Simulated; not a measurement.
# Hf: response to strain

Hf is deformed so: equal xx and yy strain of -3 %. What stress and forces result, by LAPW, PAW and all-electron datasets made for the crystal?

Computed with an electronic-structure code (DFT PBE, scalar-relativistic, unless a step's input says otherwise).

## Step 1: The starting structure

The structure is cubic, space group Im-3m (No. 229). The conventional cell has a = 3.610 Å, b = 3.610 Å, c = 3.610 Å, α = 90.00°, β = 90.00°, γ = 90.00°. Hf (site symmetry m-3m) has 8 Hf at 3.13 Å as nearest neighbours.

Structure file:

```
Hf
1.0
    -1.80500    1.80500    1.80500
     1.80500   -1.80500    1.80500
     1.80500    1.80500   -1.80500
Hf
1
Direct
  0.00000 0.00000 0.00000
```

## Step 2: After the deformation

Space group Im-3m before, I4/mmm after.

## Step 3: LAPW, all electrons

input.yaml

```yaml
crystal:
  lattice:
    - [-1.75085, 1.75085, 1.805]
    - [1.75085, -1.75085, 1.805]
    - [1.75085, 1.75085, -1.805]
  atoms:
    - { symbol: Hf, position: [0.0, 0.0, 0.0] }
kpoints:
  mp_grid: { grid: [14, 14, 14] }
  band_path:
    path:
      - [0.0, 0.0, 0.0]
      - [0.0, 0.0, 0.5]
      - [0.25, 0.25, 0.25]
      - [0.0, 0.5, 0.0]
      - [0.0, 0.0, 0.0]
      - [0.5, 0.5, -0.5]
      - [0.485225, 0.514775, -0.485225]
      - [-0.485225, 0.485225, 0.485225]
      - [0.0, 0.0, 0.0]
    npoints: 5
scf:
  occupations: { method: fermi_dirac, width: 0.05 }
hamiltonian:
  xc: pbe
  pseudopotentials: { kind: all_electron, lapw: { basis_error: 0.0005 } }
output:
  forces: true
  stress: true
  eigenvalues: true
```

Command:

```sh
dft run input.yaml --threads 1 --pin off --max-ram 3072MiB --backend cpu --events-out ev --progress --plain --runs-dir out
```

Standard output, shortened:

```text
LAPW: plane waves up to 7.991 Å⁻¹, error target 5.0e-4 eV per atom; small_component_spin mean_spin; Hf in spheres of 1.532 Å, 36 of its electrons in bands, Dirac shells []
[...]
Pseudopotentials: kind: all_electron
Pseudopotential: Hf, LAPW, valence charge 36, Koelling and Harmon's equation, gaussian nucleus
Functional definition: PBE
[...]
Crystal: 1 atoms, lattice volume = 22.133 Å³
Basis set: ecut = 243.28285428749123 eV, 193 PW (Γ), exchange–correlation at level 2
Bands: 22, of which v1, the nominal top of the filled ones, is band 18 counted from 1 (17 counted from 0)
Symmetry: 16 space group operations
Space group: I4/mmm (ITA 139), of the structure as read, at distance tolerance 2.8e-5 Å
k-points: 244 of 2744
[...]
SCF iter   1: F=—  HF=-410250.174895 eV  |F-HF|=—  |Δ(HF+E_count)|=         —  Δρ=1.97e-2  dr2=7.46e-2  ethr=2.06e-4  ⟨swp⟩=2.8  Hψ=34146  notcnv=0
[...]
SCF iter   8: F=-410250.075419 eV  HF=-410250.075419 eV  |F-HF|=1.57e-9  |Δ(HF+E_count)|=   4.28e-8  Δρ=1.00e-5  dr2=1.29e-8  ethr=1.63e-9  ⟨swp⟩=2.0  Hψ=16193  notcnv=0
[...]
NSCF: frozen V_eff on 41 k-points
SCF converged after 8 iterations
Free energy (F): -410250.075419 eV
[...]
E sigma→0 (E₀):  -410250.067583 eV
Entropy (-TS):   -0.015671 eV (-15.671 meV/atom)
Fermi energy:    20.104007 eV
[...]
--- Forces (eV/Å), atoms counted from 1 ---
  atom   1  Hf     0.00000000     0.00000000     0.00000000
[...]
--- Stress (GPa, compression-positive) ---
        0.378829       0.000000       0.000000
        0.000000       0.378829      -0.000000
        0.000000      -0.000000       1.645344
  P = ⅓ Tr σ = 0.8010 GPa (8.010 kbar)
--- Band table (eV; the first three rows and the last of 244) ---
  k-point 0: bands = ["-180.8211", "-180.8198", "-180.8197", "-180.8181", "-180.8181", "-41.4073", "-9.6661", "-9.6661", "-9.6660", "8.6298", "8.6319", "8.6319", "8.7023", "8.7085", "8.7085", "8.7371", "13.0514", "21.5383", "21.5383", "21.8725", "24.2125", "24.6783"]
[...]
```

It took 25 s on 1 thread of Arm Neoverse V2, shared host; peak memory 0.47 GiB.

This run gives: pressure 0.80 GPa; no gap.

## Step 4: Frozen-core PAW

input.yaml

```yaml
crystal:
  lattice:
    - [-1.75085, 1.75085, 1.805]
    - [1.75085, -1.75085, 1.805]
    - [1.75085, 1.75085, -1.805]
  atoms:
    - { symbol: Hf, position: [0.0, 0.0, 0.0] }
kpoints:
  mp_grid: { grid: [14, 14, 14] }
scf:
  occupations: { method: fermi_dirac, width: 0.05 }
hamiltonian:
  xc: pbe
  pseudopotentials: { kind: paw }
output:
  forces: true
  stress: true
  eigenvalues: true
  efg: { contact_densities: true }
```

Command:

```sh
dft run input.yaml --threads 1 --pin off --max-ram 3072MiB --backend cpu --events-out ev --progress --plain --runs-dir out
```

Standard output, shortened:

```text
Hf: output.efg is read without spin–orbit coupling, which moves field gradients at and beside such atoms by some per cent and up to a factor of two; PAW files take it under magnetization.noncollinear and magnetization.spin_orbit
[...]
Pseudopotentials: kind: paw
Pseudopotential: Hf, paw, valence charge 26, recommended cutoff 420 eV (normal)
[... 1 set-up line as earlier in the session ...]
[...]
Crystal: 1 atoms, lattice volume = 22.133 Å³
Basis set: ecut = 420 eV, 431 PW (Γ), exchange–correlation on 48×48×48 points (8 copies of the dense FFT grid, shifted against one another)
Bands: 17, of which v1, the nominal top of the filled ones, is band 13 counted from 1 (12 counted from 0)
[... 2 set-up lines as earlier in the session ...]
k-points: 244 of 2744
[...]
SCF converged after 6 iterations
Free energy (F): -15721.191989 eV
[...]
E sigma→0 (E₀):  -15721.184153 eV
Entropy (-TS):   -0.015671 eV (-15.671 meV/atom)
Fermi energy:    19.783935 eV
[...]
--- Forces (eV/Å), atoms counted from 1 ---
  atom   1  Hf     0.00000000     0.00000000    -0.00000000
[...]
--- Stress (GPa, compression-positive) ---
        0.358137       0.000000       0.000000
        0.000000       0.358137       0.000000
        0.000000       0.000000       1.627556
  P = ⅓ Tr σ = 0.7813 GPa (7.813 kbar)
--- PAW observables at the nuclei: V_zz in 10²¹ V/m², potentials from the cell's mean, atoms counted from 1 ---
  atom   1  Hf V_zz =    +0.064846   η = 0.0000   by run symmetry: allowed
            electrostatic potential = -14183.788984 V   contact ρ = 7528675.463006 e/Å³
--- Band table (eV; the first three rows and the last of 244) ---
  k-point 0: bands = ["-41.7223", "-9.9845", "-9.9845", "-9.9844", "8.3143", "8.3164", "8.3164", "8.3871", "8.3932", "8.3932", "8.4216", "12.7315", "21.2188", "21.2188", "21.5530", "23.8938", "24.3596"]
[...]
```

Wall time 5.2 s (1 thread of Arm Neoverse V2, shared host); peak memory 0.41 GiB.

This run gives: pressure 0.78 GPa; no gap; Vzz Hf 0.06 (η = 0.00) (10²¹ V/m²).

## Step 5: All-electron PAW on datasets made for the crystal

input.yaml: that of step 4 with these lines changed.

```diff
@@ -13,3 +13,3 @@
   xc: pbe
-  pseudopotentials: { kind: paw }
+  pseudopotentials: { kind: all_electron, datasets: crystal }
 output:
```

Command:

```sh
dft run input.yaml --threads 1 --pin off --max-ram 3072MiB --backend cpu --events-out ev --progress --plain --runs-dir out
```

Standard output, shortened:

```text
[...]
band count auto-derived: 18 (N_el = 26.0; filled up to band 13; 17 by the electrons, moments and atoms)
Hf: output.efg is read without spin–orbit coupling, which moves field gradients at and beside such atoms by some per cent and up to a factor of two; PAW files take it under magnetization.noncollinear and magnetization.spin_orbit
[...]
[... 1 set-up line as earlier in the session ...]
Pseudopotential: Hf, paw, valence charge 26, recommended cutoff 400 eV (normal), Koelling and Harmon's equation, gaussian nucleus
[... 1 set-up line as earlier in the session ...]
[...]
Crystal: 1 atoms, lattice volume = 22.133 Å³
Basis set: ecut = 400 eV, 389 PW (Γ), exchange–correlation on 40×40×40 points (8 copies of the dense FFT grid, shifted against one another)
Bands: 18, of which v1, the nominal top of the filled ones, is band 13 counted from 1 (12 counted from 0)
[... 1 set-up line as earlier in the session ...]
[...]
Fermi energy:    20.104004 eV
[...]
  The terms above E_closure are by the made datasets' own strengths, without shells solved beside the bands.
--- Forces (eV/Å), atoms counted from 1 ---
  atom   1  Hf     0.00000000     0.00000000     0.00000000
[...]
--- Stress (GPa, compression-positive) ---
        0.377707       0.000000       0.000000
        0.000000       0.377707       0.000000
        0.000000       0.000000       1.644589
  P = ⅓ Tr σ = 0.8000 GPa (8.000 kbar)
--- PAW observables at the nuclei: V_zz in 10²¹ V/m², potentials from the cell's mean, atoms counted from 1 ---
  atom   1  Hf V_zz =    +0.073425   η = 0.0000   by run symmetry: allowed
            electrostatic potential = -14183.777454 V   contact ρ = 7525271.275115 e/Å³
--- Band table (eV; the first three rows and the last of 244) ---
  k-point 0: bands = ["-41.4072", "-9.6660", "-9.6660", "-9.6660", "8.6297", "8.6319", "8.6319", "8.7022", "8.7085", "8.7085", "8.7371", "13.0514", "21.5383", "21.5383", "21.8725", "24.2125"]
[...]
```

Run time: 16 s. Hardware: 1 thread of Arm Neoverse V2, shared host; peak memory 0.6 GiB.

Result: pressure 0.80 GPa; no gap; Vzz Hf 0.07 (η = 0.00) (10²¹ V/m²).

## Step 6: Stress and forces compared

Stress (GPa, compression positive):

```
          method    xx    yy    zz    yz    xz    xy
            LAPW  0.38  0.38  1.65  0.00  0.00  0.00
             PAW  0.36  0.36  1.63  0.00  0.00  0.00
crystal datasets  0.38  0.38  1.64  0.00  0.00  0.00
```

| method | pressure (GPa) | Vzz Hf (10²¹ V/m²) | SCF cycles, all passes |
| --- | --- | --- | --- |
| LAPW | 0.80 | – | 8 |
| PAW | 0.78 | 0.06 | 6 |
| crystal datasets | 0.80 | 0.07 | 9 |

## Step 7: Results

| quantity | value |
| --- | --- |
| pressure | LAPW 0.80, PAW 0.78, crystal datasets 0.80 GPa |
| largest shear or deviatoric stress (LAPW) | 0.84 GPa |

In words: The largest part of the stress beyond the pressure is 0.84 GPa in size, in the zz component. No run of the undeformed cell stands beside it, so the pressure holds what the given cell had before the change. PAW: stress within 0.02 GPa of LAPW. Crystal datasets: stress within 0.01 GPa of LAPW. Spin-orbit coupling is left out, though the cell holds Hf; in elements this heavy it can shift bands and gaps by tenths of an eV.
